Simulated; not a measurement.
**MgSI: properties of a relaxed candidate**

The task, for MgSI: compute bands, density of states and charges.

Computed with an electronic-structure code (DFT PBE, scalar-relativistic, plane waves, PAW, unless a step's input says otherwise).

### Step 1. The system as given

The structure is tetragonal, space group P4/mmm (No. 123). The conventional cell has a = 3.451 Å, b = 3.451 Å, c = 10.047 Å, α = 90.00°, β = 90.00°, γ = 90.00°. Mg (site symmetry 4/mmm) is surrounded by 4 S at 2.44 Å. Around S (site symmetry 4/mmm) lie 4 Mg at 2.44 Å. I (site symmetry 4/mmm) has 4 I at 3.45 Å as nearest neighbours.

Structure file:

```
CELL_PARAMETERS angstrom
3.45104 0.00000 0.00000
0.00000 3.45104 0.00000
0.00000 0.00000 10.04731
ATOMIC_POSITIONS crystal
Mg 0.00000 0.00000 0.00000
S 0.50000 0.50000 0.00000
I 0.50000 0.50000 0.50000
```

It is the end of an earlier relaxation with the same method, from an invented guess; it needn't be the stable form of this composition. At a tolerance of 0.05 Å it has space group P4/mmm (No. 123); it has 39.89 Å³/atom, an uncorrected energy of -0.65 eV/atom over the elements.

### Step 2. Static run: bands, density of states and charges

Contents of input.yaml:

```yaml
crystal:
  lattice:
    - [3.4510377502, 0.0, 0.0]
    - [0.0, 3.4510377502, 0.0]
    - [0.0, 0.0, 10.0473142447]
  atoms:
    - { symbol: Mg, position: [0.0, 0.0, 0.0] }
    - { symbol: S, position: [0.5, 0.5, 0.0] }
    - { symbol: I, position: [0.5, 0.5, 0.5] }
basis:
  ecutwfc: 420
kpoints:
  mp_grid: { grid: [14, 14, 6] }
  band_path:
    path:
      - [[0.0, 0.0, 0.0], [0.0, 0.5, 0.0], [0.5, 0.5, 0.0], [0.0, 0.0, 0.0], [0.0, 0.0, 0.5], [0.0, 0.5, 0.5], [0.5, 0.5, 0.5], [0.0, 0.0, 0.5]]
      - [[0.0, 0.5, 0.0], [0.0, 0.5, 0.5]]
      - [[0.5, 0.5, 0.0], [0.5, 0.5, 0.5]]
    npoints: 14
hamiltonian:
  xc: pbe
scf:
  occupations: { method: gaussian, width: 0.1 }
  n_extra_bands: 7
output:
  forces: true
  stress: true
  eigenvalues: true
  populations: true
  dos: { projected: true, de: 0.02, nscf_kmesh: { grid: [17, 17, 8] } }
  bader: true
```

Started as:

```bash
$ dft run input.yaml --threads 1 --pin off --max-ram 2048MiB --backend cpu --events-out ev --progress --plain --runs-dir out
```

The log of the run:

```text
Warning: RAYON_NUM_THREADS=1 ignored (pool sized by the plan → 1); use --threads N
scf.n_extra_bands = 7 over 17 filled bands (N_el = 33.0): the run solves 24 bands
Engine: dft, x86_64-unknown-linux-gnu
Pseudopotentials: kind: paw
Pseudopotential: Mg, paw, valence charge 10, recommended cutoff 420 eV (normal), Mg.paw
Pseudopotential: S, paw, valence charge 6, recommended cutoff 420 eV (normal), S.paw
Pseudopotential: I, paw, valence charge 17, recommended cutoff 420 eV (normal), I.paw
Functional definition: PBE
  parameter kappa = 0.804
  parameter beta = 0.06672455060314922
  exchange = pbe_x(kappa = kappa, mu = beta*pi^2/3)
  correlation = pbe_c(beta = beta)
Crystal: 3 atoms, lattice volume = 119.660 Å³
Basis set: ecut = 420 eV, 2349 PW (Γ), exchange–correlation on 48×48×144 points (8 copies of the dense FFT grid, shifted against one another)
Bands: 24, of which v1, the nominal top of the filled ones, is band 17 counted from 1 (16 counted from 0)
Symmetry: 16 space group operations
Space group: P4/mmm (ITA 123), of the structure as read, at distance tolerance 4.9e-5 Å
k-points: 144 of 1176
Non-local potential: Mg, projectors of the file, l = 0: 3, l = 1: 2, l = 2: 1
Non-local potential: S, projectors of the file, l = 0: 2, l = 1: 2, l = 2: 2
Non-local potential: I, projectors of the file, l = 0: 2, l = 1: 2, l = 2: 2, l = 3: 2
PAW form: soft (Blöchl's): semilocal exchange-correlation on the pseudo side does not see the compensation charge
PAW one-centre angular grid: Mg, 110 points (default); XC on 64 Gauss nodes
PAW one-centre angular grid: S, 110 points (default); XC on 64 Gauss nodes
PAW one-centre angular grid: I, 590 points (default); XC on 64 Gauss nodes
Initial density: superposition of atomic densities (neutral atoms: chi_scale 0, normalization atom), corrected by the library's trained network
Initial wavefunctions: pseudopotential atomic-orbital guess
Functional: x = pbe(κ = 0.804, μ = 0.2195149727645171), c = pbe(β = 0.06672455060314922)
SCF iter   1: F=—  HF=-10340.954473 eV  |F-HF|=—  |Δ(HF+E_count)|=         —  Δρ=1.97e-2  dr2=4.51e0  ethr=1.77e-3  ⟨swp⟩=8.9  Hψ=19505  notcnv=0  defer=2
preconditioner: auto → LDOS  [metal: Δε(μ)=0.043 eV  Ē_g=10.957 eV  σ=0.100 eV  W_gap=0.24  n_scr=18 (ndim 8)  ℏωp=13.1 eV  f_vac=0.306  D(μ)=3.50/eV (n_scr^D=26)  β→1.0]
SCF iter   2: F=—  HF=-10340.732717 eV  |F-HF|=—  |Δ(HF+E_count)|=   2.22e-1  Δρ=4.15e-3  dr2=1.84e-1  ethr=1.77e-3  ⟨swp⟩=2.0  Hψ=5202  notcnv=0  defer=198
SCF iter   3: F=—  HF=-10340.722179 eV  |F-HF|=—  |Δ(HF+E_count)|=   1.05e-2  Δρ=6.71e-4  dr2=2.94e-3  ethr=5.58e-4  ⟨swp⟩=2.0  Hψ=3768  notcnv=0  defer=247
SCF iter   4: F=—  HF=-10340.722084 eV  |F-HF|=—  |Δ(HF+E_count)|=   9.45e-5  Δρ=2.41e-4  dr2=3.90e-4  ethr=8.91e-6  ⟨swp⟩=1.0  Hψ=3242  notcnv=0  defer=249
SCF iter   5: F=—  HF=-10340.722061 eV  |F-HF|=—  |Δ(HF+E_count)|=   2.34e-5  Δρ=4.21e-5  dr2=9.39e-6  ethr=1.18e-6  ⟨swp⟩=1.0  Hψ=3161  notcnv=0  defer=249
SCF iter   6: F=—  HF=-10340.722187 eV  |F-HF|=—  |Δ(HF+E_count)|=   1.26e-4  Δρ=8.26e-6  dr2=9.49e-8  ethr=3.03e-10  ⟨swp⟩=10.8  Hψ=21389  notcnv=0
SCF iter   7: F=—  HF=-10340.722187 eV  |F-HF|=—  |Δ(HF+E_count)|=   1.49e-8  Δρ=3.63e-6  dr2=1.05e-7  ethr=2.88e-10  ⟨swp⟩=2.0  Hψ=5353  notcnv=0
SCF iter   8: F=-10340.722187 eV  HF=-10340.722187 eV  |F-HF|=5.53e-10  |Δ(HF+E_count)|=   7.53e-9  Δρ=5.60e-7  dr2=8.11e-10  ethr=2.88e-10  ⟨swp⟩=3.7  Hψ=11103  notcnv=0
SCF 1 converged in 8 iterations: F = -10340.722187 eV  dr2 = 8.11e-10
NSCF: frozen V_eff on 129 k-points
NSCF: frozen V_eff on 225 k-points
SCF converged after 8 iterations
Free energy (F): -10340.722187 eV
Harris-Foulkes:  -10340.722187 eV  (|F-HF|=5.53e-10)
Internal energy: -10340.714419 eV  (E = F + TS)
E sigma→0 (E₀):  -10340.718303 eV
Entropy (-TS):   -0.007768 eV (-2.589 meV/atom)
Fermi energy:    1.734517 eV
--- Per-component energies (eV) ---
  E_band       = -855.424866
  E_kinetic    = 371.714901
  E_local      = -4753.062285  (includes V_loc(G=0)·N_el)
  E_nonlocal   = 31.331633
  E_hartree    = 2097.105298
  E_xc         = -254.101147
  E_vxc        = -253.134377  (∫ρ·V_xc dr)
  E_paw        = -5707.235381  (= ΣΔE_a)
  E_vpaw       = -446.484996  (= ΣTr[D̂ρ^β])
  E_aug_tail   = -0.000008  (compensation charges beyond the density's cutoff)
  E_ewald      = -2126.467431
  E_smearing   = -0.007768  (= −TS)
  E_closure    = 0.000000  (closes the sum)
  Σ components = -10340.722187   (vs F -10340.722187, Δ=0.00e0)
--- Forces (eV/Å), atoms counted from 1 ---
  atom   1  Mg     0.00000000     0.00000000     0.00000000
  atom   2  S      0.00000000     0.00000000     0.00000000
  atom   3  I     -0.00000000    -0.00000000     0.00000000
  max |Σ_I F_I| component: 3.06e-30 eV/Å
--- Stress (GPa, compression-positive) ---
       -0.037457       0.000000       0.000000
        0.000000      -0.037457       0.000000
        0.000000       0.000000       0.002874
  P = ⅓ Tr σ = -0.0240 GPa (-0.240 kbar)
--- Band table (eV; the first three rows and the last of 144) ---
  k-point 0: bands = ["-73.1154", "-43.1264", "-43.1204", "-42.9233", "-42.9233", "-42.8608", "-39.9542", "-39.8266", "-39.8266", "-10.9865", "-10.1299", "-0.6663", "0.0629", "1.3080", "1.3080", "2.2257", "2.2257", "4.8457", "7.2452", "7.6284", "8.0577", "9.0313", "9.2483", "11.4427"]
  k-point 1: bands = ["-73.1154", "-43.1264", "-43.1204", "-42.9233", "-42.9233", "-42.8608", "-39.9542", "-39.8266", "-39.8266", "-10.9865", "-10.1300", "-0.6412", "0.0252", "1.3080", "1.3080", "2.2257", "2.2257", "4.9207", "7.1189", "7.6287", "8.1129", "9.0491", "9.2476", "11.0820"]
  k-point 2: bands = ["-73.1154", "-43.1264", "-43.1204", "-42.9233", "-42.9233", "-42.8608", "-39.9542", "-39.8266", "-39.8266", "-10.9864", "-10.1301", "-0.5813", "-0.0594", "1.3081", "1.3081", "2.2256", "2.2256", "5.0902", "6.8724", "7.6290", "8.1993", "9.0828", "9.2460", "10.7173"]
  k-point 143: bands = ["-73.1148", "-43.1253", "-43.1099", "-42.9256", "-42.9256", "-42.8548", "-39.9531", "-39.8335", "-39.8335", "-9.3176", "-8.6764", "-1.5117", "-1.5117", "-1.2864", "-1.2864", "1.2497", "1.7437", "4.5305", "6.5510", "8.4771", "8.4771", "9.2552", "9.3795", "9.3795"]
--- Löwdin populations: 3 sites ---
  site symbol       q [e]
     0     Mg      8.4823
     1      S      7.3364
     2      I     17.0212
  spilling = 0.004854 (of n_electrons = 33.000000)
--- Bader charges: 3 sites ---
  site symbol  charge [e]  shift [e]
     0     Mg      1.6606     0.0017
     1      S     -1.6168     0.0017
     2      I     -0.0439     0.0000
  estimated error of the sums over rays = 1.2e-4 e
```

Run time: 72 s. Hardware: 1 thread of Intel Xeon Platinum 8259CL at 2.50GHz (Skylake/Cascade Lake), shared host; peak memory 0.74 GiB.

Per atom:

| atom | Löwdin electrons | Bader charge (e) | Bader volume (Å³) |
| --- | --- | --- | --- |
| Mg1 | 8.48 | +1.66 | 7.5 |
| S2 | 7.34 | -1.62 | 42.2 |
| I3 | 17.02 | -0.04 | 49.6 |

The Löwdin counts miss 0.16 of the 33 electrons, which the atomic orbitals do not span, so they are no charges.

From bands.tsv, the levels nearest the Fermi level at the path's corners, in eV from the Fermi level:

| point | band 13 | band 14 | band 15 | band 16 | band 17 | band 18 | band 19 | band 20 |
| --- | --- | --- | --- | --- | --- | --- | --- | --- |
| Γ | -1.67 | -0.43 | -0.43 | 0.49 | 0.49 | 3.11 | 5.51 | 5.89 |
| X | -3.90 | -1.37 | -0.73 | -0.05 | 1.14 | 3.97 | 6.28 | 6.32 |
| M | -3.25 | -3.02 | -3.02 | -0.52 | 0.05 | 2.79 | 4.85 | 6.53 |
| Γ | -1.67 | -0.43 | -0.43 | 0.49 | 0.49 | 3.11 | 5.51 | 5.89 |
| Z | -1.84 | -0.43 | -0.43 | 0.49 | 0.49 | 3.46 | 5.01 | 5.89 |
| R | -3.91 | -1.31 | -0.81 | -0.05 | 1.14 | 4.16 | 5.40 | 6.51 |
| A | -3.25 | -3.02 | -3.02 | -0.48 | 0.01 | 2.80 | 4.82 | 6.74 |
| Z | -1.84 | -0.43 | -0.43 | 0.49 | 0.49 | 3.46 | 5.01 | 5.89 |
| X | -3.90 | -1.37 | -0.73 | -0.05 | 1.14 | 3.97 | 6.28 | 6.32 |
| R | -3.91 | -1.31 | -0.81 | -0.05 | 1.14 | 4.16 | 5.40 | 6.51 |
| M | -3.25 | -3.02 | -3.02 | -0.52 | 0.05 | 2.79 | 4.85 | 6.53 |
| A | -3.25 | -3.02 | -3.02 | -0.48 | 0.01 | 2.80 | 4.82 | 6.74 |

Counts of states by energy window (eV from the Fermi level), total and by projection:

```
from  to  total  Mg 3s  S 3p  I 5p
  -8  -7   0.00   0.00  0.00  0.00
  -7  -6   0.00   0.00  0.00  0.00
  -6  -5   0.00   0.00  0.00  0.00
  -5  -4   0.21   0.05  0.16  0.00
  -4  -3   2.02   0.15  0.97  0.86
  -3  -2   2.01   0.05  0.75  1.16
  -2  -1   3.42   0.03  1.44  1.86
  -1   0   3.35   0.01  2.15  1.12
   0   1   0.91   0.00  0.04  0.86
   1   2   0.08   0.00  0.00  0.08
   2   3   0.03   0.03  0.00  0.00
   3   4   0.39   0.28  0.02  0.00
   4   5   1.49   0.46  0.09  0.00
   5   6   2.19   0.39  0.11  0.00
```

Below -8 eV lie 22 or so more states.

### Step 3. A run with other settings

Contents of input.yaml:

```yaml
crystal:
  lattice:
    - [3.4510377502, 0.0, 0.0]
    - [0.0, 3.4510377502, 0.0]
    - [0.0, 0.0, 10.0473142447]
  atoms:
    - { symbol: Mg, position: [0.0, 0.0, 0.0] }
    - { symbol: S, position: [0.5, 0.5, 0.0] }
    - { symbol: I, position: [0.5, 0.5, 0.5] }
basis:
  ecutwfc: "80 eV"
kpoints:
  mp_grid: { grid: [14, 14, 6] }
hamiltonian:
  xc: pbe
scf:
  occupations: { method: gaussian, width: 0.1 }
  max_iter: 60
output:
  forces: true
  eigenvalues: true
  stress: true
```

Started as:

```bash
$ dft run input.yaml --threads 1 --pin off --max-ram 2048MiB --backend cpu --events-out ev --progress --plain --runs-dir out
```

The log of the run:

```text
Warning: basis.ecutwfc = 80 eV is below the records' recommended 420 eV, and the density's cutoff is lower with it unless basis.ecutrho_ratio is high enough to keep the records' density cutoff: compare with a run at a higher cutoff
Warning: RAYON_NUM_THREADS=1 ignored (pool sized by the plan → 1); use --threads N
[... 10 set-up lines as earlier in the session ...]
Crystal: 3 atoms, lattice volume = 119.660 Å³
Basis set: ecut = 80 eV, 211 PW (Γ), exchange–correlation on 24×24×60 points (8 copies of the dense FFT grid, shifted against one another)
Bands: 21, of which v1, the nominal top of the filled ones, is band 17 counted from 1 (16 counted from 0)
[... 2 set-up lines as earlier in the session ...]
k-points: 144 of 1176
[... 10 set-up lines as earlier in the session ...]
SCF iter   1: F=—  HF=-9657.744777 eV  |F-HF|=—  |Δ(HF+E_count)|=         —  Δρ=8.81e-1  dr2=6.18e2  ethr=1.77e-3  ⟨swp⟩=5.6  Hψ=14579  notcnv=0
preconditioner: auto → LDOS  [metal: Δε(μ)=0.035 eV  Ē_g=10.085 eV  σ=0.100 eV  W_gap=0.19  n_scr=18 (ndim 8)  ℏωp=18.9 eV  f_vac=0.286  D(μ)=0.88/eV (n_scr^D=2)  β→1.0]
SCF iter   2: F=—  HF=-9315.204469 eV  |F-HF|=—  |Δ(HF+E_count)|=    3.43e2  Δρ=2.62e-1  dr2=9.69e1  ethr=1.77e-3  ⟨swp⟩=5.0  Hψ=16556  notcnv=0  defer=54
SCF iter   3: F=—  HF=-9257.401770 eV  |F-HF|=—  |Δ(HF+E_count)|=    5.78e1  Δρ=3.34e-2  dr2=6.09e0  ethr=1.77e-3  ⟨swp⟩=3.8  Hψ=9684  notcnv=0  defer=21
SCF iter   4: F=—  HF=-9256.077389 eV  |F-HF|=—  |Δ(HF+E_count)|=    1.32e0  Δρ=7.37e-3  dr2=1.32e-1  ethr=1.77e-3  ⟨swp⟩=3.2  Hψ=6855  notcnv=0  defer=50
SCF iter   5: F=—  HF=-9256.080952 eV  |F-HF|=—  |Δ(HF+E_count)|=   3.56e-3  Δρ=1.42e-3  dr2=9.90e-3  ethr=3.99e-4  ⟨swp⟩=3.3  Hψ=6275  notcnv=0  defer=32
SCF iter   6: F=—  HF=-9256.079249 eV  |F-HF|=—  |Δ(HF+E_count)|=   1.70e-3  Δρ=3.63e-4  dr2=1.21e-4  ethr=3.00e-5  ⟨swp⟩=1.0  Hψ=3051  notcnv=0  defer=31
SCF iter   7: F=—  HF=-9256.079252 eV  |F-HF|=—  |Δ(HF+E_count)|=   3.25e-6  Δρ=7.21e-5  dr2=8.31e-6  ethr=3.66e-7  ⟨swp⟩=2.0  Hψ=4904  notcnv=0  defer=31
SCF iter   8: F=—  HF=-9256.022381 eV  |F-HF|=—  |Δ(HF+E_count)|=   5.69e-2  Δρ=9.65e-5  dr2=9.78e-6  ethr=2.52e-8  ⟨swp⟩=3.0  Hψ=6488  notcnv=0  defer=31
SCF iter   9: F=—  HF=-9256.022380 eV  |F-HF|=—  |Δ(HF+E_count)|=   5.46e-7  Δρ=6.17e-5  dr2=4.07e-6  ethr=2.52e-8  ⟨swp⟩=1.0  Hψ=2993  notcnv=0  defer=31
SCF iter  10: F=—  HF=-9256.022380 eV  |F-HF|=—  |Δ(HF+E_count)|=   4.59e-7  Δρ=9.71e-6  dr2=1.73e-7  ethr=1.23e-8  ⟨swp⟩=2.1  Hψ=4796  notcnv=0  defer=31
SCF iter  11: F=-9256.022380 eV  HF=-9256.022380 eV  |F-HF|=4.32e-9  |Δ(HF+E_count)|=   1.63e-8  Δρ=2.09e-6  dr2=7.69e-9  ethr=3.03e-10  ⟨swp⟩=7.0  Hψ=14126  notcnv=0
Error: refused after 11 iterations: one_centre_occupation = 2.01e0 (threshold 2.00e0); read on the Mg atom at site 0 (counted from 0), in its partial waves of l = 1. The loop had accepted its state. The figure is how many electrons the atom's PAW partial-wave expansion lays in one spin orbital inside its sphere. Of a state that the partial waves describe, at an atom whose sphere does not reach far into another's, it is at most what a level can hold: about one, and more with the corrected tetrahedra; the threshold leaves room over one. Most likely the run has filled a ghost state, a level that the dataset's projectors bind and the atom lacks (a dataset that is sound under one functional can have one under another), or spheres, of atoms or of an atom and its images, overlap so deeply that the expansion counts electrons twice. The SCF's residuals do not see that, and the energy, the forces and the levels can be wrong by many eV: no result is given. To try: another dataset for the element (`hamiltonian.pseudopotentials`: `source: dft` if the run read another table, another `kind`, or another file under `paw`); where atoms stand so close that spheres overlap deeply, one of a smaller sphere or a norm-conserving one, and a check of the cell and the positions; where they do not, in a run that starts from atoms and not from what this one saved, a damped mixing, which may end on a state that leaves the ghost empty: `scf.mixing.preconditioner: none` with `scf.mixing.beta` at its default or smaller; at another step of the mixing, smaller or larger, or under a restart policy an SCF can converge to a state of higher free energy: the input reference at `scf.mixing.restart` says how to compare two converged runs, both of this deck on this dataset (the refused run is not one); this check reads filled levels alone, so hold a damped run's empty levels and gap against another dataset's. If no spheres overlap deeply and the dataset is of this program's library, report it, with the deck
```

Run time: 3.4 s. Hardware: 1 thread of Intel Xeon Platinum 8259CL at 2.50GHz (Skylake/Cascade Lake), shared host; peak memory 0.35 GiB.

### Step 4. What went wrong

The SCF settled after 11 cycles, but the program rejected the state: the PAW expansion on Mg puts 2.01 electrons into one spin orbital, where Pauli's rule allows one and the program refuses over 2. Such a state lies outside what the potentials can describe, so there is no result.

Look at the input: basis.ecutwfc is 80 eV. With so few plane waves the basis is incomplete by a wide margin. The potentials' recommended cutoff is 420 eV.

Remedy: set basis.ecutwfc to 420.

### Step 5. Outcome

| quantity | value |
| --- | --- |
| gap | none (metal) |
| states at the Fermi level | 1.36 per eV per cell |
| Bader charges | Mg +1.66, S -1.62, I -0.04 e |

In words: There is no gap at this level. Of the projected weight within 0.25 eV of the Fermi level, the largest part is S 3p (54 %) and I 5p (46 %). Charge transfer between the atoms is strong (Bader charges up to 1.7 e). Spin-orbit coupling is left out, which matters for the bands of I. Spin polarisation was off, and a magnetic state may lie lower.
